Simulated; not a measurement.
# InBi: relaxation and properties

Aim: for InBi, relax cell and atoms, compute bands, density of states and charges and compare with the cell as listed.

The COD entry's cell or inner coordinates are ideal or old and differ from later refinements, so a difference from it is no clean test against experiment.

Program: an electronic-structure code. Level of theory: DFT PBE, scalar-relativistic, plane waves, PAW. These are calculated values, not measurements.

**What was measured.**

“A topological material in the III-V family: heteroepitaxial InBi on InAs”, 2018, arxiv:1806.03061 quotes, for a bulk crystal of InBi: lattice constant a 5.01 Å.

From “Extremely large magnetoresistance induced by hidden three-dimensional Dirac bands in nonmagnetic semimetal InBi”, 2018, arxiv:1811.09383, for a bulk crystal of InBi: lattice constant c 4.776 Å.

The results are compared with them further down.

### Step 1. Starting point

It takes space group P4/nmm (No. 129, tetragonal). The conventional cell has a = 4.959 Å, b = 4.959 Å, c = 4.840 Å, α = 90.00°, β = 90.00°, γ = 90.00°. Around In (site symmetry -4m2) lie 4 Bi at 3.12 Å and 4 In at 3.51 Å. Bi (site symmetry 4mm) has 4 In at 3.12 Å as nearest neighbours.

As a file:

```
CELL_PARAMETERS angstrom
4.95890 0.00000 0.00000
0.00000 4.95890 0.00000
0.00000 0.00000 4.83960
ATOMIC_POSITIONS crystal
In 0.00000 0.00000 0.00000
In 0.50000 0.50000 0.00000
Bi 0.00000 0.50000 0.39180
Bi 0.50000 0.00000 0.60820
```

The structure comes from the Crystallography Open Database.

### Step 2. A first look at the start

Input file input.yaml:

```yaml
crystal:
  lattice:
    - [4.9589, 0.0, 0.0]
    - [0.0, 4.9589, 0.0]
    - [0.0, 0.0, 4.8396]
  atoms:
    - { symbol: In, position: [0.0, 0.0, 0.0] }
    - { symbol: In, position: [0.5, 0.5, 0.0] }
    - { symbol: Bi, position: [0.0, 0.5, 0.3918] }
    - { symbol: Bi, position: [0.5, 0.0, 0.6082] }
basis:
  ecutwfc: 420
kpoints:
  mp_grid: { grid: [4, 4, 4] }
hamiltonian:
  xc: pbe
scf:
  occupations: { method: gaussian, width: 0.1 }
output:
  forces: true
  stress: true
  eigenvalues: true
```

The run is started by

```sh
dft run input.yaml --threads 1 --pin off --max-ram 2560MiB --backend cpu --events-out ev --progress --plain --runs-dir out
```

The program printed, shortened:

```text
Warning: RAYON_NUM_THREADS=1 ignored (pool sized by the plan → 1); use --threads N
[...]
Pseudopotentials: kind: paw
Pseudopotential: In, paw, valence charge 13, recommended cutoff 420 eV (normal), In.paw
Pseudopotential: Bi, paw, valence charge 15, recommended cutoff 420 eV (normal), Bi.paw
Functional definition: PBE
[...]
Crystal: 4 atoms, lattice volume = 119.009 Å³
Basis set: ecut = 420 eV, 2325 PW (Γ), exchange–correlation on 72×72×72 points (8 copies of the dense FFT grid, shifted against one another)
Bands: 34, of which v1, the nominal top of the filled ones, is band 28 counted from 1 (27 counted from 0)
Symmetry: 16 space group operations
Space group: P4/nmm (ITA 129), of the structure as read, at distance tolerance 4.9e-5 Å
[...]
SCF converged after 7 iterations
Free energy (F): -35988.801664 eV
[...]
E sigma→0 (E₀):  -35988.794299 eV
Entropy (-TS):   -0.014730 eV (-3.682 meV/atom)
Fermi energy:    10.266311 eV
[...]
--- Forces (eV/Å), atoms counted from 1 ---
  atom   1  In     0.00000000     0.00000000     0.00000000
  atom   2  In     0.00000000     0.00000000     0.00000000
  atom   3  Bi     0.00000000     0.00000000     0.15576492
  atom   4  Bi     0.00000000     0.00000000    -0.15576492
[...]
--- Stress (GPa, compression-positive) ---
        2.382577       0.000000       0.000000
        0.000000       2.382577       0.000000
        0.000000       0.000000       1.710081
  P = ⅓ Tr σ = 2.1584 GPa (21.584 kbar)
--- Band table (eV; the first three rows and the last of 18) ---
[...]
```

Run time: 4.2 s. Hardware: 1 thread of Arm Neoverse V2, shared host; peak memory 0.38 GiB.

From the probe: pressure 2.2 GPa, largest force 0.16 eV/Å, gap on this mesh none (metal). By this gap the next run takes a mesh of 8×8×10.

(Part 1 of 4 ends here.)
